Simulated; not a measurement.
# CH7AlOSi: a short trajectory

What does CH7AlOSi do in its first 50 fs with a Nosé-Hoover thermostat, with the temperature set to 1000 K?

Program: an electronic-structure code, Gaussian basis. Level of theory: revPBE/def2-SVP with D3(BJ) dispersion. These are calculated values, not measurements.

### 1 The geometry

The geometry comes from an earlier relaxation with PBE0-D4 in a triple-zeta def2 set; it is a stationary point, not always the lowest conformer.

11 atoms, charge 0, spin multiplicity 1.

Atoms are counted from 1 here; the program's logs count them from 0.

Bond lengths: O1–C2 1.471 Å, O1–Al4 1.997 Å, O1–H5 0.962 Å, C2–Si3 1.938 Å, C2–H6 1.092 Å, C2–H7 1.091 Å, Si3–Al4 2.461 Å, Si3–H8 1.491 Å, Si3–H9 1.491 Å, Al4–H10 1.596 Å, Al4–H11 1.592 Å. Angles: C2–O1–Al4 107.5°, C2–O1–H5 113.5°, Al4–O1–H5 130.0°, O1–C2–Si3 100.5°, O1–C2–H6 108.8°, O1–C2–H7 108.1°, Si3–C2–H6 112.4°, Si3–C2–H7 116.8°, H6–C2–H7 109.6°, C2–Si3–Al4 78.5°, C2–Si3–H8 108.2°, C2–Si3–H9 107.6°, Al4–Si3–H8 123.7°, Al4–Si3–H9 124.6°, H8–Si3–H9 106.9°, O1–Al4–Si3 71.7°, O1–Al4–H10 104.5°, O1–Al4–H11 106.3° and more.

### 2 The run

in.yaml reads:

```yaml
crystal:
  periodic: [false, false, false]
  atoms:
    - {symbol: O, position_ang: [-0.479483, 0.722021, -0.857541]}
    - {symbol: C, position_ang: [-0.614224, 0.798762, 0.604973]}
    - {symbol: Si, position_ang: [0.199273, -0.882598, 1.122043]}
    - {symbol: Al, position_ang: [0.784792, -0.768644, -1.265865]}
    - {symbol: H, position_ang: [-0.600413, 1.568920, -1.298348]}
    - {symbol: H, position_ang: [-0.050706, 1.662260, 0.964638]}
    - {symbol: H, position_ang: [-1.671530, 0.927218, 0.841222]}
    - {symbol: H, position_ang: [-0.868816, -1.766932, 1.670501]}
    - {symbol: H, position_ang: [1.145343, -0.601930, 2.239518]}
    - {symbol: H, position_ang: [2.153737, -0.038853, -1.642449]}
    - {symbol: H, position_ang: [0.067527, -1.677222, -2.358092]}
basis:
  gaussian: {orbitals: def2-SVP}
magnetization: {spin_polarized: true, initial_magnetization: 0}
hamiltonian: {xc: {name: revPBE}, dispersion: d3bj}
md: {timestep: 1 fs, n_steps: 50, ensemble: nvt_nose_hoover, temperature: 1000, initial_velocities: maxwell_boltzmann, seed: 265}
```

Launch:

```sh
dft run in.yaml --threads 2 --pin off --events-out ev --progress --plain --max-ram 4352MiB
```

What it wrote, cut to the lines that bear on the results:

```text
Functional definition: revPBE
  name "revPBE"
  cite "Zhang & Yang, Phys. Rev. Lett. 80, 890 (1998) doi:10.1103/PhysRevLett.80.890"
  cite "Perdew, Burke & Ernzerhof, Phys. Rev. Lett. 77, 3865 (1996) doi:10.1103/PhysRevLett.77.3865"
[...]
1096 factors; their error is unknown
[...]
mean field -17661.03975363 eV, -649.0312398630 hartree, gradient 2.9e-5 eV, S^2 0.000000; 0 other end points of the search recorded, 0 dependent functions left out
[...]
reference -17661.03980611 eV, -649.0312417919 hartree; 24, 24 occupied and 75, 75 virtual orbitals, 1096 factors
md step     0: t =     0.00 fs  T =  1000.0 K  F+E_penalty+E_count = -17661.59302617 eV  E_kin = 1.163340 eV  conserved = -17660.42968618 eV  (28 SCF iters)
[...]
md step    12: t =    12.00 fs  T =   462.6 K  F+E_penalty+E_count = -17660.95077902 eV  E_kin = 0.538168 eV  conserved = -17660.41518223 eV  (30 SCF iters, 3 dispersion substeps)
[...]
md step    24: t =    24.00 fs  T =   455.3 K  F+E_penalty+E_count = -17660.92016648 eV  E_kin = 0.529631 eV  conserved = -17660.40313121 eV  (30 SCF iters, 3 dispersion substeps)
[...]
md step    36: t =    36.00 fs  T =   544.1 K  F+E_penalty+E_count = -17661.01345442 eV  E_kin = 0.632979 eV  conserved = -17660.41580071 eV  (30 SCF iters, 3 dispersion substeps)
[...]
md step    48: t =    48.00 fs  T =   461.5 K  F+E_penalty+E_count = -17660.87974105 eV  E_kin = 0.536866 eV  conserved = -17660.40476246 eV  (31 SCF iters, 3 dispersion substeps)
[...]
md step    49: t =    49.00 fs  T =   567.1 K  F+E_penalty+E_count = -17661.01863305 eV  E_kin = 0.659763 eV  conserved = -17660.42363610 eV  (30 SCF iters, 3 dispersion substeps)
[...]
md step    50: t =    50.00 fs  T =   565.6 K  F+E_penalty+E_count = -17661.00571670 eV  E_kin = 0.657962 eV  conserved = -17660.41575682 eV  (30 SCF iters, 3 dispersion substeps)
Total energy: -17661.00576927 eV, -649.0299909609 hartree
Atom 0 at    -0.742733     0.680342    -0.888626 Å, force    -0.081781    -0.420934    -0.300587 eV/Å
Atom 1 at    -0.392664     0.794549     0.585477 Å, force     0.470952     3.363608    -1.353238 eV/Å
Atom 2 at     0.171161    -0.901497     1.131277 Å, force     1.581073    -0.139505     0.134936 eV/Å
Atom 3 at     0.846905    -0.741620    -1.249776 Å, force    -0.207657    -0.226626    -0.265060 eV/Å
Atom 4 at    -1.047119     1.529799    -1.330977 Å, force     0.583876    -0.900071     0.755829 eV/Å
Atom 5 at     0.508874     1.517662     0.497075 Å, force    -0.707814    -0.810747     0.892263 eV/Å
Atom 6 at    -1.191446     1.387987     1.080475 Å, force    -0.160249    -0.263723     0.087772 eV/Å
Atom 7 at    -0.985508    -1.650649     1.470471 Å, force    -1.541726    -0.951143     0.503466 eV/Å
Atom 8 at     0.903686    -0.632072     2.467561 Å, force    -0.011898    -0.152948    -0.653106 eV/Å
Atom 9 at     2.256608     0.029294    -1.138899 Å, force    -0.048855     0.204733    -0.304993 eV/Å
Atom 10 at     0.388964    -1.593598    -2.590962 Å, force     0.124080     0.297355     0.502716 eV/Å
Dipole moment:    -0.374427     0.623742     0.019320 e Å
```

Run time: 2.8 min. Hardware: 2 threads of Arm Neoverse V1, shared host; peak memory 0.43 GiB.

### 3 The trajectory

One row in 4; energies are counted from the first frame:

```tsv
time (fs)	T (K)	potential (meV)	conserved (meV)	Si3–H8 (Å)
0.0	1000	0.0	0.00	1.491
4.0	725	331.2	10.51	1.433
8.0	524	572.0	17.79	1.572
12.0	463	642.2	14.50	1.611
16.0	462	650.5	19.89	1.473
20.0	330	820.0	32.57	1.429
24.0	455	672.9	26.56	1.579
28.0	632	459.1	11.75	1.606
32.0	704	382.1	10.15	1.461
36.0	544	579.6	13.89	1.442
40.0	516	618.1	10.85	1.599
44.0	428	739.5	21.22	1.618
48.0	461	713.3	24.92	1.468
```

Positions (Å) and forces (eV/Å) at 50.0 fs:

```xyz
11

O    -0.743    0.680   -0.889   -0.082   -0.421   -0.301
C    -0.393    0.795    0.585    0.471    3.364   -1.353
Si    0.171   -0.901    1.131    1.581   -0.140    0.135
Al    0.847   -0.742   -1.250   -0.208   -0.227   -0.265
H    -1.047    1.530   -1.331    0.584   -0.900    0.756
H     0.509    1.518    0.497   -0.708   -0.811    0.892
H    -1.191    1.388    1.080   -0.160   -0.264    0.088
H    -0.986   -1.651    1.470   -1.542   -0.951    0.503
H     0.904   -0.632    2.468   -0.012   -0.153   -0.653
H     2.257    0.029   -1.139   -0.049    0.205   -0.305
H     0.389   -1.594   -2.591    0.124    0.297    0.503
```

### 4 Outcome

| quantity | value |
| --- | --- |
| length | 50 steps of 1.0 fs |
| temperature, first and last frame | 1000, 566 K |
| temperature, second half | mean 533 K, from 407 to 714 K |
| swing of the potential | 820 meV |
| largest change of the conserved energy | 32.57 meV |
| range of Si3–H8 | 1.413 to 1.636 Å |

**Reading.** From 1000 K at the start the temperature swings between 330 and 1000 K: with 11 atoms it has no steady value yet; starting near a minimum, about half of the kinetic energy flows into the potential. The conserved energy moves by 32.57 meV, 4.0 % of the potential's swing. Si3–H8 swings most, by 0.22 Å; no bond breaks. A run of 50 fs gives no averages.
